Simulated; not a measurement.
# C18H12: a spread of methods and bases, part 2 of 2

Gaussian basis; the settings change from run to run. The steps go on from the part before.

## (6) wB97X/6-31++G**

This run has atoms shaken by 0.08 Å, a point charge of 0.50 e beside it.

in.yaml

```yaml
crystal:
  periodic: [false, false, false]
  atoms:
    - {symbol: C, position_ang: [-0.736576, 4.578002, 0.029347]}
    - {symbol: C, position_ang: [-0.470015, 4.160710, 1.319284]}
    - {symbol: C, position_ang: [-0.136660, 2.677770, 1.360522]}
    - {symbol: C, position_ang: [-0.277149, 1.887488, 0.526945]}
    - {symbol: C, position_ang: [-0.447316, 2.335630, -0.826051]}
    - {symbol: C, position_ang: [-0.809671, 3.655030, -0.956378]}
    - {symbol: C, position_ang: [-0.247189, 1.362949, -2.002262]}
    - {symbol: C, position_ang: [-0.149994, 0.246900, -1.846559]}
    - {symbol: C, position_ang: [-0.086184, -0.510817, -0.448039]}
    - {symbol: C, position_ang: [0.269145, -1.866006, -0.439056]}
    - {symbol: C, position_ang: [0.399723, -2.773914, -1.470229]}
    - {symbol: C, position_ang: [0.666657, -3.998737, -1.267893]}
    - {symbol: C, position_ang: [0.838855, -4.566603, 0.010276]}
    - {symbol: C, position_ang: [0.774652, -3.787764, 0.902467]}
    - {symbol: C, position_ang: [0.385051, -2.437104, 0.917933]}
    - {symbol: C, position_ang: [0.482153, -1.388513, 1.882198]}
    - {symbol: C, position_ang: [0.212254, -0.159237, 1.725395]}
    - {symbol: C, position_ang: [0.007362, 0.411794, 0.452486]}
    - {symbol: H, position_ang: [-0.967190, 5.495661, -0.265797]}
    - {symbol: H, position_ang: [-0.507370, 4.818238, 2.059397]}
    - {symbol: H, position_ang: [-0.110064, 2.242512, 2.278262]}
    - {symbol: H, position_ang: [-0.747220, 3.946477, -2.128729]}
    - {symbol: H, position_ang: [-0.559934, 1.754306, -3.077668]}
    - {symbol: H, position_ang: [-0.231770, -0.496848, -2.660666]}
    - {symbol: H, position_ang: [0.079276, -2.511176, -2.564140]}
    - {symbol: H, position_ang: [0.603656, -4.785239, -2.121593]}
    - {symbol: H, position_ang: [1.058289, -5.599645, 0.229508]}
    - {symbol: H, position_ang: [0.983752, -4.123426, 1.907004]}
    - {symbol: H, position_ang: [0.664576, -1.860929, 3.025104]}
    - {symbol: H, position_ang: [0.167058, 0.523017, 2.711051]}
basis:
  gaussian: {orbitals: "6-31++G**", point_charges: [{charge: 0.50, position_ang: [4.982, 0.986, 0.057]}]}
hamiltonian: {xc: {name: wB97X}}
output: {forces: true}
```

Started as:

```sh
$ dft run in.yaml --threads 11 --pin off --events-out ev --progress --plain --max-ram 174080MiB --backend cuda --devices 0, --max-vram 75GiB
```

Output:

```text
Functional definition: wB97X
  name "wB97X"
  cite "Chai & Head-Gordon, J. Chem. Phys. 128, 084106 (2008) doi:10.1063/1.2834918"
  cite "Becke, J. Chem. Phys. 107, 8554 (1997) doi:10.1063/1.475007"
  parameter omega = 0.3/bohr
  parameter cx = 0.157706
  parameter cx1 = 0.726479
  parameter cx2 = 1.04760
  parameter cx3 = -5.70635
  parameter cx4 = 13.2794
  parameter css1 = -4.33879
  parameter css2 = 18.2308
  parameter css3 = -31.7430
  parameter css4 = 17.2901
  parameter cos1 = 2.37031
  parameter cos2 = -11.3995
  parameter cos3 = 6.58405
  parameter cos4 = -3.78132
  # The coefficients of nought are those of the uniform gas.
  exchange = spin_sum(e_x_unif_sr(omega)*poly(b97_u_x, 1 - cx, cx1, cx2, cx3, cx4)) + cx*exact_x_sr(omega)
      + exact_x_lr(omega)
  correlation = spin_sum(e_c_pw_same_spin*poly(b97_u_same, 1, css1, css2, css3, css4))
      + integral(e_c_pw_opposite_spin*poly(b97_u_opposite, 1, cos1, cos2, cos3, cos4))
3654 factors; integrals over basis functions are off by at most 1.5e-3 eV
977 factors; integrals over basis functions are off by at most 1.0e-5 eV
mean field evaluation 1: about -18829.5695 eV, gradient 8.2e1 eV
mean field evaluation 2: about -18839.3331 eV, gradient 5.5e1 eV
mean field evaluation 4: about -18846.5431 eV, gradient 5.2e0 eV
mean field evaluation 8: about -18847.1540 eV, gradient 1.9e-1 eV
mean field evaluation 16: about -18847.1541 eV, gradient 4.4e-4 eV
a density is far from that of the atoms, so the factors are made again for it
3740 factors; integrals over basis functions are off by at most 1.4e-3 eV
978 factors; integrals over basis functions are off by at most 8.6e-6 eV
mean field -18847.15407873 eV, -692.6201373333 hartree, gradient 2.5e-5 eV, S^2 0.000000; 0 other end points of the search recorded, 1 dependent functions left out
the calculation of the forces begins
reference -18847.15396214 eV, -692.6201330488 hartree; 60, 60 occupied and 353, 353 virtual orbitals, 3740 factors
Total energy: -18847.15396214 eV, -692.6201330488 hartree
Atom 0 at    -0.736576     4.578002     0.029347 Å, force     0.182285    -2.454115     3.154475 eV/Å
Atom 1 at    -0.470015     4.160710     1.319284 Å, force     0.863369    -5.414970    -5.224138 eV/Å
Atom 2 at    -0.136660     2.677770     1.360522 Å, force    -0.242232    15.632471    14.426782 eV/Å
Atom 3 at    -0.277149     1.887488     0.526945 Å, force    -0.660437   -13.267997   -18.930181 eV/Å
Atom 4 at    -0.447316     2.335630    -0.826051 Å, force    -0.487268     0.120726    -0.980949 eV/Å
Atom 5 at    -0.809671     3.655030    -0.956378 Å, force     1.967661    -1.893365    -6.716077 eV/Å
Atom 6 at    -0.247189     1.362949    -2.002262 Å, force    -4.257633    23.447109    -3.686558 eV/Å
Atom 7 at    -0.149994     0.246900    -1.846559 Å, force     1.367747   -24.695359     3.565624 eV/Å
Atom 8 at    -0.086184    -0.510817    -0.448039 Å, force     0.817490     1.903165    -8.963951 eV/Å
Atom 9 at     0.269145    -1.866006    -0.439056 Å, force    -0.985308    -0.581809     4.799776 eV/Å
Atom 10 at     0.399723    -2.773914    -1.470229 Å, force    -2.414382     5.283110    -5.339985 eV/Å
Atom 11 at     0.666657    -3.998737    -1.267893 Å, force     0.512345    -8.823640    -2.072669 eV/Å
Atom 12 at     0.838855    -4.566603     0.010276 Å, force     1.131181    -8.281389   -10.673493 eV/Å
Atom 13 at     0.774652    -3.787764     0.902467 Å, force    -0.883609     8.803021    14.860421 eV/Å
Atom 14 at     0.385051    -2.437104     0.917933 Å, force     1.450178     3.344158    -4.723726 eV/Å
Atom 15 at     0.482153    -1.388513     1.882198 Å, force     1.014868    -9.427849     5.826869 eV/Å
Atom 16 at     0.212254    -0.159237     1.725395 Å, force    -0.506322     6.935519     2.930810 eV/Å
Atom 17 at     0.007362     0.411794     0.452486 Å, force    -0.834958     1.735307     7.819024 eV/Å
Atom 18 at    -0.967190     5.495661    -0.265797 Å, force    -0.896036     4.497347    -0.621003 eV/Å
Atom 19 at    -0.507370     4.818238     2.059397 Å, force     0.189360     2.385432     3.800040 eV/Å
Atom 20 at    -0.110064     2.242512     2.278262 Å, force     0.841697    -0.399684     3.514308 eV/Å
Atom 21 at    -0.747220     3.946477    -2.128729 Å, force    -0.827051    -0.013944     2.855115 eV/Å
Atom 22 at    -0.559934     1.754306    -3.077668 Å, force     1.113182    -0.238867     2.287668 eV/Å
Atom 23 at    -0.231770    -0.496848    -2.660666 Å, force     0.294688     0.660760     0.088748 eV/Å
Atom 24 at     0.079276    -2.511176    -2.564140 Å, force     0.926942    -0.107400     2.092894 eV/Å
Atom 25 at     0.603656    -4.785239    -2.121593 Å, force     0.328319     1.707541     1.167253 eV/Å
Atom 26 at     1.058289    -5.599645     0.229508 Å, force     0.123400    -0.337697    -0.611791 eV/Å
Atom 27 at     0.983752    -4.123426     1.907004 Å, force     0.032519    -0.395486     0.680208 eV/Å
Atom 28 at     0.664576    -1.860929     3.025104 Å, force    -0.422608     1.561482    -2.942551 eV/Å
Atom 29 at     0.167058     0.523017     2.711051 Å, force     0.308375    -1.675876    -2.382852 eV/Å
Dipole moment:    -0.212386    -0.155322    -0.018169 e Å
```

Wall time 7.5 s (1 × H100 with 11 threads of AMD EPYC 7R13, shared host); peak host memory 2.4 GiB.

Largest force 24.989 eV/Å, dipole 1.27 D.

## (7) r2SCANh/def2-mTZVP

This run has D4 dispersion.

in.yaml

```yaml
crystal:
  periodic: [false, false, false]
  atoms:
    - {symbol: C, position_ang: [-0.761069, 4.575326, -0.019775]}
    - {symbol: C, position_ang: [-0.529037, 4.077693, 1.269181]}
    - {symbol: C, position_ang: [-0.285153, 2.742214, 1.467334]}
    - {symbol: C, position_ang: [-0.259714, 1.833234, 0.391786]}
    - {symbol: C, position_ang: [-0.495033, 2.344194, -0.907230]}
    - {symbol: C, position_ang: [-0.743166, 3.717343, -1.087030]}
    - {symbol: C, position_ang: [-0.476113, 1.455957, -2.012466]}
    - {symbol: C, position_ang: [-0.236913, 0.133129, -1.845102]}
    - {symbol: C, position_ang: [0.004774, -0.424508, -0.559916]}
    - {symbol: C, position_ang: [0.258888, -1.833369, -0.391693]}
    - {symbol: C, position_ang: [0.286672, -2.741962, -1.467510]}
    - {symbol: C, position_ang: [0.532178, -4.077170, -1.269541]}
    - {symbol: C, position_ang: [0.763682, -4.574893, 0.019476]}
    - {symbol: C, position_ang: [0.743286, -3.717322, 1.087018]}
    - {symbol: C, position_ang: [0.493664, -2.344419, 0.907386]}
    - {symbol: C, position_ang: [0.472989, -1.456473, 2.012822]}
    - {symbol: C, position_ang: [0.233864, -0.133634, 1.845455]}
    - {symbol: C, position_ang: [-0.006767, 0.424178, 0.560147]}
    - {symbol: H, position_ang: [-0.952861, 5.631618, -0.168058]}
    - {symbol: H, position_ang: [-0.541909, 4.751935, 2.117798]}
    - {symbol: H, position_ang: [-0.110171, 2.394725, 2.476546]}
    - {symbol: H, position_ang: [-0.920642, 4.084425, -2.092467]}
    - {symbol: H, position_ang: [-0.658013, 1.857692, -3.003596]}
    - {symbol: H, position_ang: [-0.231540, -0.507912, -2.715845]}
    - {symbol: H, position_ang: [0.112850, -2.394288, -2.476859]}
    - {symbol: H, position_ang: [0.546883, -4.751106, -2.118371]}
    - {symbol: H, position_ang: [0.957203, -5.630898, 0.167556]}
    - {symbol: H, position_ang: [0.920102, -4.084512, 2.092533]}
    - {symbol: H, position_ang: [0.653739, -1.858399, 3.004084]}
    - {symbol: H, position_ang: [0.227335, 0.507211, 2.716334]}
basis:
  gaussian: {orbitals: def2-mTZVP}
hamiltonian: {xc: {name: r2SCANh}, dispersion: d4}
output: {forces: true}
```

Same command.

Output (excerpt; [...] marks lines left out):

```text
Functional definition: r2SCANh
  name "r2SCANh"
  cite "Bursch, Neugebauer, Ehlert & Grimme, J. Chem. Phys. 156, 134105 (2022) doi:10.1063/5.0086040"
  cite "Furness, Kaplan, Ning, Perdew & Sun, J. Phys. Chem. Lett. 11, 8208 (2020) doi:10.1021/acs.jpclett.0c02405"
  cite "Furness, Kaplan, Ning, Perdew & Sun, J. Phys. Chem. Lett. 11, 9248 (2020) doi:10.1021/acs.jpclett.0c03077"
  parent r2scan
[...]
3583 factors; integrals over basis functions are off by at most 1.1e-3 eV
[...]
mean field -18855.72505781 eV, -692.9351150049 hartree, gradient 6.7e-5 eV, S^2 0.000000; 0 other end points of the search recorded, 0 dependent functions left out
[...]
reference -18855.72507509 eV, -692.9351156400 hartree; 60, 60 occupied and 318, 318 virtual orbitals, 3583 factors
Total energy: -18856.09813697 eV, -692.9488254114 hartree
[...]
Atom 20 at    -0.110171     2.394725     2.476546 Å, force    -0.006931     0.026913    -0.020034 eV/Å
Atom 21 at    -0.920642     4.084425    -2.092467 Å, force     0.001100     0.000240     0.008893 eV/Å
Atom 22 at    -0.658013     1.857692    -3.003596 Å, force     0.001700    -0.003097     0.007559 eV/Å
Atom 23 at    -0.231540    -0.507912    -2.715845 Å, force    -0.003733     0.030411     0.013762 eV/Å
Atom 24 at     0.112850    -2.394288    -2.476859 Å, force     0.006332    -0.026986     0.020118 eV/Å
Atom 25 at     0.546883    -4.751106    -2.118371 Å, force     0.000877     0.004616     0.010132 eV/Å
Atom 26 at     0.957203    -5.630898     0.167556 Å, force    -0.002830     0.010147    -0.003658 eV/Å
Atom 27 at     0.920102    -4.084512     2.092533 Å, force    -0.000406    -0.000104    -0.009006 eV/Å
Atom 28 at     0.653739    -1.858399     3.004084 Å, force    -0.001238     0.003152    -0.007580 eV/Å
Atom 29 at     0.227335     0.507211     2.716334 Å, force     0.003571    -0.030424    -0.013745 eV/Å
Dipole moment:     0.000255     0.000040    -0.000029 e Å
```

Run time: 3.2 s. Hardware: 1 × H100 with 11 threads of AMD EPYC 7R13, shared host; peak host memory 2.4 GiB.

Largest force 0.149 eV/Å, dipole 0.00 D.

## (8) wB97X/def2-mTZVPP

Set apart from the defaults: unrestricted orbitals, density fitting with def2-universal-jkfit, finite nuclei.

in.yaml: that of step 7 with these lines changed.

```diff
@@ -34,4 +34,5 @@
 basis:
-  gaussian: {orbitals: def2-mTZVP}
-hamiltonian: {xc: {name: r2SCANh}, dispersion: d4}
+  gaussian: {orbitals: def2-mTZVPP, fitting: {mean_field: def2-universal-jkfit}, nuclear_model: gaussian}
+magnetization: {spin_polarized: true, initial_magnetization: 0}
+hamiltonian: {xc: {name: wB97X}}
 output: {forces: true}
```

Launched as before.

Output (excerpt; [...] marks lines left out):

```text
Functional definition: wB97X
  name "wB97X"
  cite "Chai & Head-Gordon, J. Chem. Phys. 128, 084106 (2008) doi:10.1063/1.2834918"
  cite "Becke, J. Chem. Phys. 107, 8554 (1997) doi:10.1063/1.475007"
[...]
  # The coefficients of nought are those of the uniform gas.
[...]
      + exact_x_lr(omega)
[...]
      + integral(e_c_pw_opposite_spin*poly(b97_u_opposite, 1, cos1, cos2, cos3, cos4))
1566 factors; integrals over basis functions are off by at most 1.9e-1 eV
1566 factors; integrals over basis functions are off by at most 3.5e-7 eV
[...]
mean field -18862.54611062 eV, -693.1857840724 hartree, gradient 6.8e-5 eV, S^2 0.000000; 1 other end points of the search recorded, 0 dependent functions left out
[...]
reference -18862.54606373 eV, -693.1857823492 hartree; 60, 60 occupied and 342, 342 virtual orbitals, 1566 factors
Total energy: -18862.54606373 eV, -693.1857823492 hartree
[...]
Atom 20 at    -0.110171     2.394725     2.476546 Å, force    -0.000405     0.015461     0.021323 eV/Å
Atom 21 at    -0.920642     4.084425    -2.092467 Å, force    -0.004808     0.020008    -0.013580 eV/Å
Atom 22 at    -0.658013     1.857692    -3.003596 Å, force    -0.001437    -0.006031    -0.023229 eV/Å
Atom 23 at    -0.231540    -0.507912    -2.715845 Å, force    -0.005471     0.012829    -0.027472 eV/Å
Atom 24 at     0.112850    -2.394288    -2.476859 Å, force    -0.000474    -0.015581    -0.021206 eV/Å
Atom 25 at     0.546883    -4.751106    -2.118371 Å, force     0.000686    -0.007188    -0.008765 eV/Å
Atom 26 at     0.957203    -5.630898     0.167556 Å, force     0.001391    -0.010334     0.003347 eV/Å
Atom 27 at     0.920102    -4.084512     2.092533 Å, force     0.005460    -0.019879     0.013471 eV/Å
Atom 28 at     0.653739    -1.858399     3.004084 Å, force     0.001760     0.006063     0.023224 eV/Å
Atom 29 at     0.227335     0.507211     2.716334 Å, force     0.005535    -0.012805     0.027462 eV/Å
Dipole moment:     0.000249     0.000039    -0.000028 e Å
```

It took 4.8 s on 1 × H100 with 11 threads of AMD EPYC 7R13, shared host; peak host memory 2.4 GiB.

Largest force 0.466 eV/Å, dipole 0.00 D, ⟨S²⟩ 0.000.

## (9) wB97X/def2-TZVPD

This run has a point charge of 1.00 e beside it.

in.yaml: that of step 8 with these lines changed.

```diff
@@ -34,4 +34,3 @@
 basis:
-  gaussian: {orbitals: def2-mTZVPP, fitting: {mean_field: def2-universal-jkfit}, nuclear_model: gaussian}
-magnetization: {spin_polarized: true, initial_magnetization: 0}
+  gaussian: {orbitals: def2-TZVPD, point_charges: [{charge: 1.00, position_ang: [3.759, 0.806, 0.994]}]}
 hamiltonian: {xc: {name: wB97X}}
```

Launched as before.

Output (excerpt; [...] marks lines left out):

```text
Functional definition: wB97X
  name "wB97X"
  cite "Chai & Head-Gordon, J. Chem. Phys. 128, 084106 (2008) doi:10.1063/1.2834918"
  cite "Becke, J. Chem. Phys. 107, 8554 (1997) doi:10.1063/1.475007"
[...]
  # The coefficients of nought are those of the uniform gas.
[...]
      + exact_x_lr(omega)
[...]
      + integral(e_c_pw_opposite_spin*poly(b97_u_opposite, 1, cos1, cos2, cos3, cos4))
3744 factors; their error is unknown
1160 factors; integrals over basis functions are off by at most 7.5e-6 eV
[...]
mean field -18864.05947974 eV, -693.2413993615 hartree, gradient 9.0e-5 eV, S^2 0.000000; 0 other end points of the search recorded, 0 dependent functions left out
[...]
reference -18864.05941677 eV, -693.2413970476 hartree; 60, 60 occupied and 714, 714 virtual orbitals, 3744 factors
Total energy: -18864.05941677 eV, -693.2413970476 hartree
[...]
Atom 20 at    -0.110171     2.394725     2.476546 Å, force    -0.069381     0.029307     0.039684 eV/Å
Atom 21 at    -0.920642     4.084425    -2.092467 Å, force    -0.012275     0.005222     0.024642 eV/Å
Atom 22 at    -0.658013     1.857692    -3.003596 Å, force    -0.012644    -0.024392     0.011488 eV/Å
Atom 23 at    -0.231540    -0.507912    -2.715845 Å, force    -0.029276     0.029907     0.007427 eV/Å
Atom 24 at     0.112850    -2.394288    -2.476859 Å, force    -0.013566    -0.038390     0.011365 eV/Å
Atom 25 at     0.546883    -4.751106    -2.118371 Å, force    -0.012059     0.017008     0.023369 eV/Å
Atom 26 at     0.957203    -5.630898     0.167556 Å, force    -0.018203     0.027935     0.001438 eV/Å
Atom 27 at     0.920102    -4.084512     2.092533 Å, force    -0.023333    -0.023797    -0.011687 eV/Å
Atom 28 at     0.653739    -1.858399     3.004084 Å, force    -0.057170    -0.004139     0.021103 eV/Å
Atom 29 at     0.227335     0.507211     2.716334 Å, force    -0.107036    -0.022038     0.058693 eV/Å
Dipole moment:    -0.549883    -0.159092    -0.265516 e Å
```

Wall time 8 s (1 × H100 with 11 threads of AMD EPYC 7R13, shared host); peak host memory 2.4 GiB.

Largest force 0.545 eV/Å, dipole 3.03 D.

## (10) HF/pcseg-2

Set apart from the defaults: high accuracy, the search for lower states set to off.

in.yaml: that of step 9 with these lines changed.

```diff
@@ -34,4 +34,6 @@
 basis:
-  gaussian: {orbitals: def2-TZVPD, point_charges: [{charge: 1.00, position_ang: [3.759, 0.806, 0.994]}]}
-hamiltonian: {xc: {name: wB97X}}
+  gaussian: {orbitals: pcseg-2}
+hamiltonian: {xc: {name: HF}}
+accuracy: high
+scf: {lower_state_search: off}
 output: {forces: true}
```

Same command.

Output (excerpt; [...] marks lines left out):

```text
Functional definition: HF
  name "HF"
  cite "Fock, Z. Phys. 61, 126 (1930) doi:10.1007/BF01340294"
  parent pbe
[...]
13300 factors; integrals over basis functions are off by at most 2.3e-7 eV
[...]
mean field -18744.37062037 eV, -688.8429149080 hartree, gradient 2.8e-8 eV, S^2 0.000000; 0 other end points of the search recorded, 0 dependent functions left out
[...]
reference -18744.37062037 eV, -688.8429149080 hartree; 60, 60 occupied and 648, 648 virtual orbitals, 13300 factors
Total energy: -18744.37062037 eV, -688.8429149080 hartree
Atom 0 at    -0.761069     4.575326    -0.019775 Å, force    -0.061652     0.078111    -0.418270 eV/Å
Atom 1 at    -0.529037     4.077693     1.269181 Å, force     0.077444    -0.217105     0.357841 eV/Å
Atom 2 at    -0.285153     2.742214     1.467334 Å, force    -0.018087     0.372808     0.371317 eV/Å
[...]
Atom 22 at    -0.658013     1.857692    -3.003596 Å, force     0.079678    -0.204031     0.391476 eV/Å
Atom 23 at    -0.231540    -0.507912    -2.715845 Å, force    -0.018197     0.371293     0.375690 eV/Å
Atom 24 at     0.112850    -2.394288    -2.476859 Å, force     0.090908    -0.234179     0.458600 eV/Å
Atom 25 at     0.546883    -4.751106    -2.118371 Å, force    -0.006148     0.270535     0.333928 eV/Å
Atom 26 at     0.957203    -5.630898     0.167556 Å, force    -0.077060     0.419139    -0.053946 eV/Å
Atom 27 at     0.920102    -4.084512     2.092533 Å, force    -0.067189     0.114422    -0.424212 eV/Å
Atom 28 at     0.653739    -1.858399     3.004084 Å, force    -0.078825     0.204150    -0.391542 eV/Å
Atom 29 at     0.227335     0.507211     2.716334 Å, force     0.018868    -0.371165    -0.375771 eV/Å
Dipole moment:     0.000259     0.000040    -0.000029 e Å
Checks for a lower state left out: stability, starts, cluster_reference, orbital_swaps, neighbouring_geometries, increment
```

Run time: 15 s. Hardware: 1 × H100 with 11 threads of AMD EPYC 7R13, shared host; peak host memory 3.8 GiB.

Largest force 0.888 eV/Å, dipole 0.00 D.

## (11) All runs side by side

```csv
level,charge,multiplicity,geometry,functions,energy (eV),time
B2PLYP/aug-cc-pVDZ,0,1,"relaxed, point charge",522,-18845.112,7 s
r2SCAN0/6-31++G**,0,1,relaxed,410,-18850.517,3.9 s
r2SCAN0/cc-pVTZ-DK,0,1,relaxed,708,-18863.093,24 s
wB97X-V/cc-pVTZ,0,1,scaled,708,-18860.515,4.9 s
wB97X/6-31++G**,0,1,"shaken, point charge",413,-18847.154,7.5 s
r2SCANh/def2-mTZVP,0,1,relaxed,378,-18856.098,3.2 s
wB97X/def2-mTZVPP,0,1,relaxed,402,-18862.546,4.8 s
wB97X/def2-TZVPD,0,1,"relaxed, point charge",774,-18864.059,8 s
HF/pcseg-2,0,1,relaxed,708,-18744.371,15 s
```

## (12) Summary of results

What follows sums up all 2 parts.

| quantity | value |
| --- | --- |
| runs | 9 |
| quickest | r2SCANh/def2-mTZVP, 3.2 s |
| slowest | r2SCAN0/cc-pVTZ-DK, 24 s |
| spread of total energies, same state and geometry | 118.7 eV |
| dipole, same state and geometry | 0.00 to 0.00 D |

**Reading.** r2SCAN0/cc-pVTZ-DK took 8 times as long as r2SCANh/def2-mTZVP. The jobs differ in tasks and options as well as level. The totals spread over 119 eV; they can't be compared across methods or bases. At the PBE0-D4/def2-TZVP geometry and in the same state, runs without warnings or point charges leave forces up to 0.89 eV/Å (HF/pcseg-2).
